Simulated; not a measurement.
# Mo3Ru2: one candidate of a structure search, part 4 of 4

Aim: relax a trial structure of Mo3Ru2 and see where it ends.

DFT PBE, scalar-relativistic, plane waves, PAW.

## Step 5: Relaxation on the finer mesh

The end of the coarse run is made exact in the group found at a tolerance of 0.06 Å and reduced to its primitive cell.

input.yaml reads:

```yaml
crystal:
  lattice:
    - [2.7571913887, 0.0, 0.0]
    - [-1.3785956943, 2.3877977857, 0.0]
    - [0.0, 0.0, 22.8484939671]
  atoms:
    - { symbol: Mo, position: [0.3333333333, 0.6666666667, 0.6079751578] }
    - { symbol: Mo, position: [0.3333333333, 0.6666666667, 0.8037963419] }
    - { symbol: Mo, position: [0.3333333333, 0.6666666667, 0.0] }
    - { symbol: Mo, position: [0.3333333333, 0.6666666667, 0.1962036581] }
    - { symbol: Mo, position: [0.3333333333, 0.6666666667, 0.3920248422] }
    - { symbol: Mo, position: [0.6666666667, 0.3333333333, 0.5] }
    - { symbol: Ru, position: [0.6666666667, 0.3333333333, 0.705275875] }
    - { symbol: Ru, position: [0.6666666667, 0.3333333333, 0.9018997758] }
    - { symbol: Ru, position: [0.6666666667, 0.3333333333, 0.0981002242] }
    - { symbol: Ru, position: [0.6666666667, 0.3333333333, 0.294724125] }
basis:
  ecutwfc: 420
kpoints:
  mp_grid: { grid: [18, 18, 2] }
hamiltonian:
  xc: pbe
scf:
  occupations: { method: gaussian, width: 0.1 }
output:
  forces: true
  stress: true
  eigenvalues: true
relax:
  adjacent_minimum: "off"
  f_tol: 0.01
  max_steps: 80
  cell: { stress_tol: 0.05 }
```

On the command line:

```sh
$ dft run input.yaml --threads 1 --pin off --max-ram 2560MiB --backend cpu --events-out ev --progress --plain --runs-dir out
```

The program printed:

```text
Warning: RAYON_NUM_THREADS=1 ignored (pool sized by the plan → 1); use --threads N
Engine: dft, x86_64-unknown-linux-gnu
Pseudopotentials: kind: paw
Pseudopotential: Mo, paw, valence charge 14, recommended cutoff 420 eV (normal), Mo.paw
Pseudopotential: Ru, paw, valence charge 16, recommended cutoff 420 eV (normal), Ru.paw
Functional definition: PBE
  parameter kappa = 0.804
  parameter beta = 0.06672455060314922
  exchange = pbe_x(kappa = kappa, mu = beta*pi^2/3)
  correlation = pbe_c(beta = beta)
Crystal: 10 atoms, lattice volume = 150.426 Å³
Basis set: ecut = 420 eV, 2939 PW (Γ), exchange–correlation on 40×40×320 points (8 copies of the dense FFT grid, shifted against one another)
Bands: 89, of which v1, the nominal top of the filled ones, is band 74 counted from 1 (73 counted from 0)
Symmetry: 12 space group operations
Space group: P-6m2 (ITA 187), of the structure as read, at distance tolerance 5.3e-5 Å
k-points: 74 of 648 (time reversal used)
Non-local potential: Mo, projectors of the file, l = 0: 3, l = 1: 2, l = 2: 2, l = 3: 1
Non-local potential: Ru, projectors of the file, l = 0: 3, l = 1: 2, l = 2: 2, l = 3: 1
PAW form: soft (Blöchl's): semilocal exchange-correlation on the pseudo side does not see the compensation charge
PAW one-centre angular grid: Mo, 590 points (default); XC on 64 Gauss nodes
PAW one-centre angular grid: Ru, 590 points (default); XC on 64 Gauss nodes
Initial density: superposition of atomic densities (neutral atoms: chi_scale 0, normalization atom), corrected by the library's trained network
Initial wavefunctions: pseudopotential atomic-orbital guess
Functional: x = pbe(κ = 0.804, μ = 0.2195149727645171), c = pbe(β = 0.06672455060314922)
SCF iter   1: F=—  HF=-53249.630490 eV  |F-HF|=—  |Δ(HF+E_count)|=         —  Δρ=1.55e-2  dr2=1.58e1  ethr=1.77e-3  ⟨swp⟩=5.0  Hψ=20278  notcnv=0
preconditioner: auto → Kerker (q_TF=auto, 2.721 Å⁻¹)  [metal: Δε(μ)=0.006 eV  Ē_g=4.267 eV  σ=0.100 eV  W_gap=0.03  n_scr=48 (ndim 8)  ℏωp=25.0 eV  f_vac=0.000  D(μ)=11.06/eV (n_scr^D=140)]
SCF iter   2: F=—  HF=-53249.562688 eV  |F-HF|=—  |Δ(HF+E_count)|=   6.78e-2  Δρ=8.16e-3  dr2=4.95e0  ethr=1.77e-3  ⟨swp⟩=1.0  Hψ=7622  notcnv=0  defer=2
SCF iter   3: F=—  HF=-53249.528412 eV  |F-HF|=—  |Δ(HF+E_count)|=   3.43e-2  Δρ=1.41e-3  dr2=1.54e-1  ethr=1.77e-3  ⟨swp⟩=1.0  Hψ=6114  notcnv=0  defer=2
SCF iter   4: F=—  HF=-53249.526898 eV  |F-HF|=—  |Δ(HF+E_count)|=   1.51e-3  Δρ=3.25e-4  dr2=5.37e-4  ethr=1.04e-4  ⟨swp⟩=1.0  Hψ=6114  notcnv=0  defer=4
SCF iter   5: F=—  HF=-53249.526887 eV  |F-HF|=—  |Δ(HF+E_count)|=   1.09e-5  Δρ=9.31e-5  dr2=1.47e-4  ethr=3.63e-7  ⟨swp⟩=2.4  Hψ=10949  notcnv=0  defer=4
SCF iter   6: F=—  HF=-53249.526885 eV  |F-HF|=—  |Δ(HF+E_count)|=   2.56e-6  Δρ=1.95e-5  dr2=3.81e-6  ethr=9.94e-8  ⟨swp⟩=1.3  Hψ=6142  notcnv=0  defer=4
SCF iter   7: F=—  HF=-53249.526905 eV  |F-HF|=—  |Δ(HF+E_count)|=   2.07e-5  Δρ=5.49e-6  dr2=1.12e-7  ethr=2.57e-9  ⟨swp⟩=1.4  Hψ=6701  notcnv=0  defer=33
SCF iter   8: F=-53249.526905 eV  HF=-53249.526905 eV  |F-HF|=6.58e-9  |Δ(HF+E_count)|=   8.08e-9  Δρ=1.36e-6  dr2=7.78e-9  ethr=6.76e-11  ⟨swp⟩=7.3  Hψ=21858  notcnv=0
SCF 1 converged in 8 iterations: F = -53249.526905 eV  dr2 = 7.78e-9
relax step   1: F+E_penalty+E_count = -53249.52690523 eV  Δ(F+E_penalty+E_count) = +0.000e0 eV  max|allowed force component| = 1.173e-1 eV/Å  Δτ_max = 0.0000 Å  P = -0.005 GPa  Ω = 150.426 Å³  (8 SCF iters, dr2 threshold 1.00e-7 eV, accepted)
Crystal: 10 atoms, lattice volume = 150.519 Å³
Basis set: ecut = 420 eV, 2967 PW (Γ), exchange–correlation on 40×40×320 points (8 copies of the dense FFT grid, shifted against one another)
Initial density: handed on by an earlier stage of this run
Initial wavefunctions: those handed on with the density
iter 1 solved again at ethr=1.96e-4 eV; its pass at ethr=3.10e-3 eV (dr2=2.91e-1 eV) is discarded
SCF iter   1: F=—  HF=-53249.534289 eV  |F-HF|=—  |Δ(HF+E_count)|=         —  Δρ=4.87e-3  dr2=3.03e-1  ethr=1.96e-4  ⟨swp⟩=1.1  Hψ=27804  notcnv=0
preconditioner: auto → Kerker (q_TF=auto, 2.721 Å⁻¹)  [metal: Δε(μ)=0.003 eV  Ē_g=4.298 eV  σ=0.100 eV  W_gap=0.01  n_scr=48 (ndim 8)  ℏωp=25.0 eV  f_vac=0.000  D(μ)=9.79/eV (n_scr^D=114)]
SCF iter   2: F=—  HF=-53249.529426 eV  |F-HF|=—  |Δ(HF+E_count)|=   4.86e-3  Δρ=2.78e-3  dr2=1.03e-1  ethr=1.96e-4  ⟨swp⟩=1.0  Hψ=6586  notcnv=0
SCF iter   3: F=—  HF=-53249.526940 eV  |F-HF|=—  |Δ(HF+E_count)|=   2.49e-3  Δρ=3.47e-4  dr2=9.07e-4  ethr=6.96e-5  ⟨swp⟩=1.0  Hψ=6586  notcnv=0
SCF iter   4: F=—  HF=-53249.526941 eV  |F-HF|=—  |Δ(HF+E_count)|=   7.66e-7  Δρ=7.91e-5  dr2=1.44e-5  ethr=6.13e-7  ⟨swp⟩=1.2  Hψ=6748  notcnv=0
SCF iter   5: F=—  HF=-53249.526941 eV  |F-HF|=—  |Δ(HF+E_count)|=   3.32e-7  Δρ=2.42e-5  dr2=3.89e-6  ethr=9.71e-9  ⟨swp⟩=2.1  Hψ=11589  notcnv=0
SCF iter   6: F=-53249.526941 eV  HF=-53249.526941 eV  |F-HF|=1.19e-7  |Δ(HF+E_count)|=   1.04e-7  Δρ=4.44e-6  dr2=1.33e-7  ethr=6.76e-10  ⟨swp⟩=4.9  Hψ=23634  notcnv=0
the search or the solves at the SCF's close seem to have found levels that the self-consistency loop had missed (the run counts 3). By its estimate they hold under 1e-12 electrons; where the run keeps them, the occupations were computed again with them
SCF 2 converged in 6 iterations: F = -53249.526941 eV  dr2 = 1.33e-7
relax step   2: F+E_penalty+E_count = -53249.52694094 eV  Δ(F+E_penalty+E_count) = -3.572e-5 eV  max|allowed force component| = 1.362e-1 eV/Å  Δτ_max = 0.0283 Å  P = -0.002 GPa  Ω = 150.519 Å³  energy of the carried Pulay correction = -3.033e-5 eV  (6 SCF iters, dr2 threshold 1.00e-6 eV, accepted)
Crystal: 10 atoms, lattice volume = 150.416 Å³
Basis set: ecut = 420 eV, 2955 PW (Γ), exchange–correlation on 40×40×320 points (8 copies of the dense FFT grid, shifted against one another)
iter 1 solved again at ethr=1.67e-4 eV; its pass at ethr=3.10e-3 eV (dr2=2.47e-1 eV) is discarded
SCF iter   1: F=—  HF=-53249.545436 eV  |F-HF|=—  |Δ(HF+E_count)|=         —  Δρ=3.64e-3  dr2=2.44e-1  ethr=1.67e-4  ⟨swp⟩=1.0  Hψ=26224  notcnv=0
preconditioner: auto → Kerker (q_TF=auto, 2.721 Å⁻¹)  [metal: Δε(μ)=0.002 eV  Ē_g=4.287 eV  σ=0.100 eV  W_gap=0.01  n_scr=48 (ndim 8)  ℏωp=25.0 eV  f_vac=0.000  D(μ)=9.78/eV (n_scr^D=114)]
SCF iter   2: F=—  HF=-53249.542782 eV  |F-HF|=—  |Δ(HF+E_count)|=   2.65e-3  Δρ=2.07e-3  dr2=8.20e-2  ethr=1.65e-4  ⟨swp⟩=1.0  Hψ=6586  notcnv=0
SCF iter   3: F=—  HF=-53249.541297 eV  |F-HF|=—  |Δ(HF+E_count)|=   1.49e-3  Δρ=2.79e-4  dr2=7.87e-4  ethr=5.54e-5  ⟨swp⟩=1.0  Hψ=6586  notcnv=0
SCF iter   4: F=—  HF=-53249.541315 eV  |F-HF|=—  |Δ(HF+E_count)|=   1.88e-5  Δρ=5.61e-5  dr2=1.40e-5  ethr=5.32e-7  ⟨swp⟩=1.2  Hψ=6746  notcnv=0
SCF iter   5: F=—  HF=-53249.541316 eV  |F-HF|=—  |Δ(HF+E_count)|=   8.08e-7  Δρ=1.84e-5  dr2=4.10e-6  ethr=9.48e-9  ⟨swp⟩=1.4  Hψ=7064  notcnv=0
SCF iter   6: F=-53249.541316 eV  HF=-53249.541316 eV  |F-HF|=9.31e-8  |Δ(HF+E_count)|=   8.53e-8  Δρ=4.14e-6  dr2=1.02e-7  ethr=6.76e-10  ⟨swp⟩=4.9  Hψ=23665  notcnv=0
SCF 3 converged in 6 iterations: F = -53249.541316 eV  dr2 = 1.02e-7
relax step   3: F+E_penalty+E_count = -53249.54131601 eV  Δ(F+E_penalty+E_count) = -1.438e-2 eV  max|allowed force component| = 3.327e-2 eV/Å  Δτ_max = 0.0218 Å  P = +0.009 GPa  Ω = 150.416 Å³  energy of the carried Pulay correction = +3.087e-6 eV  (6 SCF iters, dr2 threshold 1.00e-6 eV, accepted)
[... 11 lines left out ...]
relax step   4: F+E_penalty+E_count = -53249.54142873 eV  Δ(F+E_penalty+E_count) = -1.127e-4 eV  max|allowed force component| = 1.278e-2 eV/Å  Δτ_max = 0.0046 Å  P = -0.038 GPa  Ω = 150.461 Å³  energy of the carried Pulay correction = -1.137e-5 eV  (6 SCF iters, dr2 threshold 6.92e-8 eV, accepted)
[... 11 lines left out ...]
relax step   5: F+E_penalty+E_count = -53249.54147819 eV  Δ(F+E_penalty+E_count) = -4.946e-5 eV  max|allowed force component| = 8.270e-4 eV/Å  Δτ_max = 0.0023 Å  P = +0.007 GPa  Ω = 150.434 Å³  energy of the carried Pulay correction = -2.559e-6 eV  (6 SCF iters, dr2 threshold 1.37e-8 eV, accepted)
Initial wavefunctions: pseudopotential atomic-orbital guess (no wavefunctions were taken with the density)
iter 1 solved again at ethr=8.94e-8 eV; its pass at ethr=3.10e-3 eV (dr2=1.32e-4 eV) is discarded
SCF iter   1: F=—  HF=-53249.541425 eV  |F-HF|=—  |Δ(HF+E_count)|=         —  Δρ=8.49e-5  dr2=3.03e-7  ethr=8.94e-8  ⟨swp⟩=3.0  Hψ=38496  notcnv=0
preconditioner: auto → Kerker (q_TF=auto, 2.721 Å⁻¹)  [metal: Δε(μ)=0.004 eV  Ē_g=4.290 eV  σ=0.100 eV  W_gap=0.02  n_scr=48 (ndim 8)  ℏωp=25.0 eV  f_vac=0.000  D(μ)=9.59/eV (n_scr^D=114)]
SCF iter   2: F=—  HF=-53249.541461 eV  |F-HF|=—  |Δ(HF+E_count)|=   3.54e-5  Δρ=4.31e-5  dr2=7.59e-8  ethr=2.05e-10  ⟨swp⟩=2.0  Hψ=8253  notcnv=0
SCF iter   3: F=—  HF=-53249.541466 eV  |F-HF|=—  |Δ(HF+E_count)|=   4.91e-6  Δρ=1.36e-6  dr2=1.10e-9  ethr=5.13e-11  ⟨swp⟩=1.9  Hψ=9915  notcnv=0
iter 4 did not close the SCF: its close was put off for the readings that it lacked (scf_convergence_deferred on its scf_iter line)
SCF iter   4: F=-53249.541466 eV  HF=-53249.541466 eV  |F-HF|=0.00e0  |Δ(HF+E_count)|=   3.27e-9  Δρ=1.83e-7  dr2=1.98e-11  ethr=1.00e-12  ⟨swp⟩=2.8  Hψ=11458  notcnv=0
iter 5 did not close the SCF: its close was put off for the readings that it lacked (scf_convergence_deferred on its scf_iter line)
SCF iter   5: F=-53249.541466 eV  HF=-53249.541466 eV  |F-HF|=7.28e-12  |Δ(HF+E_count)|=  2.18e-11  Δρ=4.80e-8  dr2=2.01e-12  ethr=1.00e-12  ⟨swp⟩=1.0  Hψ=6586  notcnv=0
iter 6 did not close the SCF: its close was put off for the readings that it lacked (scf_convergence_deferred on its scf_iter line)
SCF iter   6: F=-53249.541466 eV  HF=-53249.541466 eV  |F-HF|=7.28e-12  |Δ(HF+E_count)|=    0.00e0  Δρ=6.98e-9  dr2=2.60e-13  ethr=1.00e-12  ⟨swp⟩=1.0  Hψ=6586  notcnv=0
iter 7 did not close the SCF: its close was put off for the readings that it lacked (scf_convergence_deferred on its scf_iter line)
SCF iter   7: F=-53249.541466 eV  HF=-53249.541466 eV  |F-HF|=1.46e-11  |Δ(HF+E_count)|=  7.28e-12  Δρ=1.95e-9  dr2=1.37e-14  ethr=1.00e-12  ⟨swp⟩=1.0  Hψ=6586  notcnv=0
SCF iter   8: F=-53249.541466 eV  HF=-53249.541466 eV  |F-HF|=1.46e-11  |Δ(HF+E_count)|=    0.00e0  Δρ=4.00e-10  dr2=2.11e-16  ethr=1.00e-12  ⟨swp⟩=1.4  Hψ=13560  notcnv=0
SCF 6 converged in 8 iterations: F = -53249.541466 eV  dr2 = 2.11e-16
relax step   6: F+E_penalty+E_count = -53249.54146577 eV  Δ(F+E_penalty+E_count) = +1.242e-5 eV  max|allowed force component| = 8.260e-4 eV/Å  Δτ_max = 0.0000 Å  P = +0.007 GPa  Ω = 150.434 Å³  stress off target by 7.62e-3 GPa  SCF on the basis re-selected at this cell (its energy is not comparable with the rows above)  (8 SCF iters)
basis re-selected at this cell: Δ(F+E_penalty+E_count) = +1.242e-5 eV, ΔP = +0.000 GPa vs the last step (what re-selecting the basis moved, of the pressure what is left beyond the Pulay correction that the steps carried, after the strain that the cell walked since its last selection, with what the two solves' SCF thresholds leave and, on support functions, any second-order correction that the steps lacked; it is no measure of the basis error at this ecutwfc). This SCF's stress stands 7.62e-3 GPa from its target on what of the cell is left free (relax.cell.stress_tol is 5.00e-2 GPa) and its largest allowed force component is 8.26e-4 eV/Å (relax.f_tol is 1.00e-2 eV/Å): within both
SCF converged after 8 iterations
Free energy (F): -53249.541466 eV
Harris-Foulkes:  -53249.541466 eV  (|F-HF|=1.46e-11)
Internal energy: -53249.493508 eV  (E = F + TS)
E sigma→0 (E₀):  -53249.517487 eV
Entropy (-TS):   -0.047957 eV (-4.796 meV/atom)
Fermi energy:    21.232775 eV
--- Per-component energies (eV) ---
  E_band       = -610.430352
  E_kinetic    = 4703.991132
  E_local      = -11013.386181  (includes V_loc(G=0)·N_el)
  E_nonlocal   = 2230.742115
  E_hartree    = 3775.227362
  E_xc         = -1862.820527
  E_vxc        = -2330.556873  (∫ρ·V_xc dr)
  E_paw        = -33051.228349  (= ΣΔE_a)
  E_vpaw       = -1751.674826  (= ΣTr[D̂ρ^β])
  E_aug_tail   = -0.000442  (compensation charges beyond the density's cutoff)
  E_ewald      = -18032.018618
  E_smearing   = -0.047957  (= −TS)
  E_closure    = -0.000000  (closes the sum)
  Σ components = -53249.541466   (vs F -53249.541466, Δ=0.00e0)
--- Forces (eV/Å), atoms counted from 1 ---
  atom   1  Mo     0.00000000     0.00000000     0.00045597
  atom   2  Mo     0.00000000     0.00000000     0.00002641
  atom   3  Mo     0.00000000     0.00000000    -0.00000000
  atom   4  Mo     0.00000000     0.00000000    -0.00002641
  atom   5  Mo     0.00000000     0.00000000    -0.00045597
  atom   6  Mo    -0.00000000    -0.00000000    -0.00000000
  atom   7  Ru    -0.00000000     0.00000000    -0.00051151
  atom   8  Ru     0.00000000     0.00000000    -0.00082597
  atom   9  Ru     0.00000000     0.00000000     0.00082597
  atom  10  Ru     0.00000000     0.00000000     0.00051151
  max |Σ_I F_I| component: 6.36e-17 eV/Å
--- Stress (GPa, compression-positive) ---
        0.007623       0.000000       0.000000
        0.000000       0.007623      -0.000000
        0.000000      -0.000000       0.006755
  P = ⅓ Tr σ = 0.0073 GPa (0.073 kbar)
--- Band table (eV; the first three rows and the last of 74) ---
  k-point 0: bands = ["-51.2840", "-51.2840", "-51.2694", "-51.2692", "-39.6186", "-39.5373", "-39.5262", "-39.5258", "-39.5221", "-39.5040", "-21.2809", "-21.2789", "-21.2568", "-21.2396", "-20.9693", "-20.9693", "-20.9693", "-20.9693", "-20.9589", "-20.9589", "-20.9586", "-20.9586", "-14.0285", "-13.6830", "-13.6738", "-13.6345", "-13.6291", "-13.3196", "-12.9894", "-12.9894", "-12.9353", "-12.9353", "-12.9124", "-12.9124", "-12.9110", "-12.9110", "-12.9108", "-12.9108", "-12.9096", "-12.9096", "14.1221", "14.4798", "14.6167", "15.4732", "15.5830", "16.0387", "16.1176", "16.1960", "16.2219", "16.4940", "19.1744", "19.1964", "19.1964", "19.1991", "19.2276", "19.2276", "19.2831", "19.2831", "19.3500", "19.3500", "19.5255", "19.5851", "19.7773", "19.8225", "19.9561", "19.9561", "20.0804", "20.0804", "20.1451", "20.2458", "20.2458", "20.5086", "20.5086", "20.7251", "20.7251", "20.9467", "20.9467", "21.1535", "21.1535", "21.4649", "21.5878", "21.5878", "21.7739", "21.9049", "21.9049", "22.3396", "22.3396", "22.7171", "23.2514"]
  k-point 1: bands = ["-51.2840", "-51.2840", "-51.2694", "-51.2692", "-39.6186", "-39.5373", "-39.5261", "-39.5259", "-39.5221", "-39.5040", "-21.2809", "-21.2789", "-21.2568", "-21.2396", "-20.9693", "-20.9693", "-20.9693", "-20.9693", "-20.9589", "-20.9589", "-20.9586", "-20.9586", "-14.0285", "-13.6884", "-13.6597", "-13.6499", "-13.6223", "-13.3196", "-12.9894", "-12.9894", "-12.9353", "-12.9353", "-12.9124", "-12.9124", "-12.9110", "-12.9110", "-12.9108", "-12.9108", "-12.9096", "-12.9096", "14.1783", "14.2921", "14.9412", "15.0759", "15.8563", "16.0394", "16.1247", "16.1405", "16.2075", "16.4884", "19.1125", "19.1971", "19.1971", "19.2262", "19.2262", "19.2838", "19.2838", "19.3474", "19.3501", "19.3501", "19.3744", "19.6695", "19.6721", "19.7548", "19.9567", "19.9567", "20.0735", "20.0735", "20.2678", "20.2678", "20.4677", "20.4677", "20.5862", "20.8253", "20.8253", "20.8416", "20.8416", "20.8825", "21.2185", "21.2185", "21.5083", "21.5083", "21.9877", "21.9877", "22.2323", "22.2941", "22.2941", "22.5503", "23.2653"]
  k-point 2: bands = ["-51.2816", "-51.2816", "-51.2670", "-51.2668", "-39.6123", "-39.5316", "-39.5204", "-39.5201", "-39.5164", "-39.4989", "-21.2778", "-21.2759", "-21.2539", "-21.2373", "-20.9879", "-20.9879", "-20.9774", "-20.9773", "-20.9737", "-20.9737", "-20.9633", "-20.9630", "-14.0189", "-13.6768", "-13.6684", "-13.6309", "-13.6249", "-13.3203", "-13.0264", "-12.9992", "-12.9717", "-12.9504", "-12.9493", "-12.9492", "-12.9482", "-12.9440", "-12.9201", "-12.9195", "-12.9195", "-12.9183", "14.2354", "14.5879", "14.7260", "15.5742", "15.6871", "16.1330", "16.2165", "16.3022", "16.3335", "16.6104", "18.9831", "19.0556", "19.1731", "19.2108", "19.2424", "19.2553", "19.2737", "19.3054", "19.3625", "19.4325", "19.5315", "19.5460", "19.5854", "19.6468", "19.8583", "20.0157", "20.0937", "20.1360", "20.1444", "20.2948", "20.3557", "20.3859", "20.5397", "20.6355", "20.8213", "20.8668", "21.0206", "21.0477", "21.1604", "21.2805", "21.4038", "21.5977", "21.7622", "21.9017", "21.9235", "22.2294", "22.3527", "22.3743", "23.2044"]
  k-point 73: bands = ["-51.1930", "-51.1930", "-51.1783", "-51.1783", "-39.3697", "-39.3195", "-39.3195", "-39.3082", "-39.3082", "-39.3045", "-21.3950", "-21.3946", "-21.3859", "-21.3859", "-21.3853", "-21.3798", "-21.3757", "-21.3745", "-21.1704", "-21.1703", "-21.1475", "-21.1420", "-13.8857", "-13.8849", "-13.8705", "-13.7853", "-13.7819", "-13.7663", "-13.7596", "-13.7569", "-13.7557", "-13.7533", "-13.7472", "-13.7037", "-13.4691", "-13.4647", "-13.4501", "-13.4410", "-13.4060", "-13.3654", "16.7333", "16.8950", "17.2842", "17.5377", "17.5463", "17.5542", "17.6524", "17.6784", "17.7495", "17.8150", "17.8969", "18.0076", "18.0369", "18.0502", "18.2501", "18.3741", "18.3780", "18.4816", "18.5946", "19.0125", "19.0175", "19.0260", "19.0794", "19.4808", "19.8193", "19.8575", "19.8685", "19.9960", "20.0072", "20.0769", "21.1334", "21.1384", "21.2028", "21.2812", "21.4186", "21.4301", "22.2356", "22.3022", "23.2466", "23.2552", "23.3147", "23.3269", "23.5333", "23.6061", "23.8130", "23.8373", "24.1509", "24.1681", "24.2035"]
--- Relaxed structure (5 steps of the walk, 5 accepted, 1 SCFs on fresh bases) ---
  F+E_penalty+E_count = -53249.54146577 eV   max|allowed force component| = 8.260e-4 eV/Å   (the final SCF, on the basis selected at the relaxed cell)
  cell:  # Å, volume = 150.4335 Å³
    - [2.767383510519689, -2.8974208396273962e-11, 0.0]
    - [-1.383691755234752, 2.396624422138698, 0.0]
    - [0.0, 0.0, 22.681687423725457]
  atoms:
    - { symbol: Mo, position: [0.33333333333333337, 0.6666666666666667, 0.6084155647355843] }
    - { symbol: Mo, position: [0.33333333333333337, 0.6666666666666667, 0.8042000132778311] }
    - { symbol: Mo, position: [0.33333333333333337, 0.6666666666666667, 2.4674936146963016e-20] }
    - { symbol: Mo, position: [0.33333333333333337, 0.6666666666666667, 0.1957999867221691] }
    - { symbol: Mo, position: [0.33333333333333337, 0.6666666666666667, 0.3915844352644156] }
    - { symbol: Mo, position: [0.6666666666666665, 0.33333333333333326, 0.5] }
    - { symbol: Ru, position: [0.6666666666666665, 0.33333333333333326, 0.7053848069803648] }
    - { symbol: Ru, position: [0.6666666666666665, 0.33333333333333326, 0.9019317598681873] }
    - { symbol: Ru, position: [0.6666666666666665, 0.33333333333333326, 0.09806824013181246] }
    - { symbol: Ru, position: [0.6666666666666665, 0.33333333333333326, 0.2946151930196352] }
```

It took 4.5 min on 1 thread of Intel Xeon 6975P-C (Granite Rapids), shared host; peak memory 0.97 GiB.

Relaxation path:

```csv
step,energy from step 1 (eV/cell),largest force component (eV/Å),pressure (GPa),volume (Å³)
1,0.0000,0.1173,0.00,150.43
2,0.0000,0.1362,0.00,150.52
3,-0.0144,0.0333,0.01,150.42
4,-0.0145,0.0128,-0.04,150.46
5,-0.0146,0.0008,0.01,150.43
6,-0.0146,0.0008,0.01,150.43
```

Step 1 is the start. Step 6 repeats the geometry before it on a plane-wave basis chosen anew for that cell, so its energy need not be comparable with the rows above.

|  | before | after | change |
| --- | --- | --- | --- |
| a (Å) | 2.757 | 2.767 | +0.4 % |
| b (Å) | 2.757 | 2.767 | +0.4 % |
| c (Å) | 22.848 | 22.682 | -0.7 % |
| volume (Å³/atom) | 15.04 | 15.04 | 0.0 % |
| shortest distance (Å) | 2.734 | 2.719 | -0.6 % |
| space group (0.01 Å) | P-6m2 | P-6m2 | same |

Forces and stress were held to the start's 12 operations: a distortion of lower symmetry was not tested.

## Step 6: Results

This closing draws on all 4 parts. Changes of volume or cell count from the first structure of part 1.

```
                              quantity                                                                        value
symmetry at the end (tolerance 0.05 Å)                                                  space group P-6m2 (No. 187)
                     conventional cell  a = 2.767 Å, b = 2.767 Å, c = 22.682 Å, α = 90.00°, β = 90.00°, γ = 120.00°
                                volume                                                                15.04 Å³/atom
              energy over the elements                                                                +0.14 eV/atom
                       gap on the mesh                                                                 none (metal)
```

In words: The space group P-6m2 (No. 187) is kept, and the volume per atom shrinks by 6.8 % from the first guess. The formation energy is positive, so the separate elements lie lower. No finished test with a distortion of lower symmetry is shown, so the end may be a saddle point. Other magnetic orders were not searched.
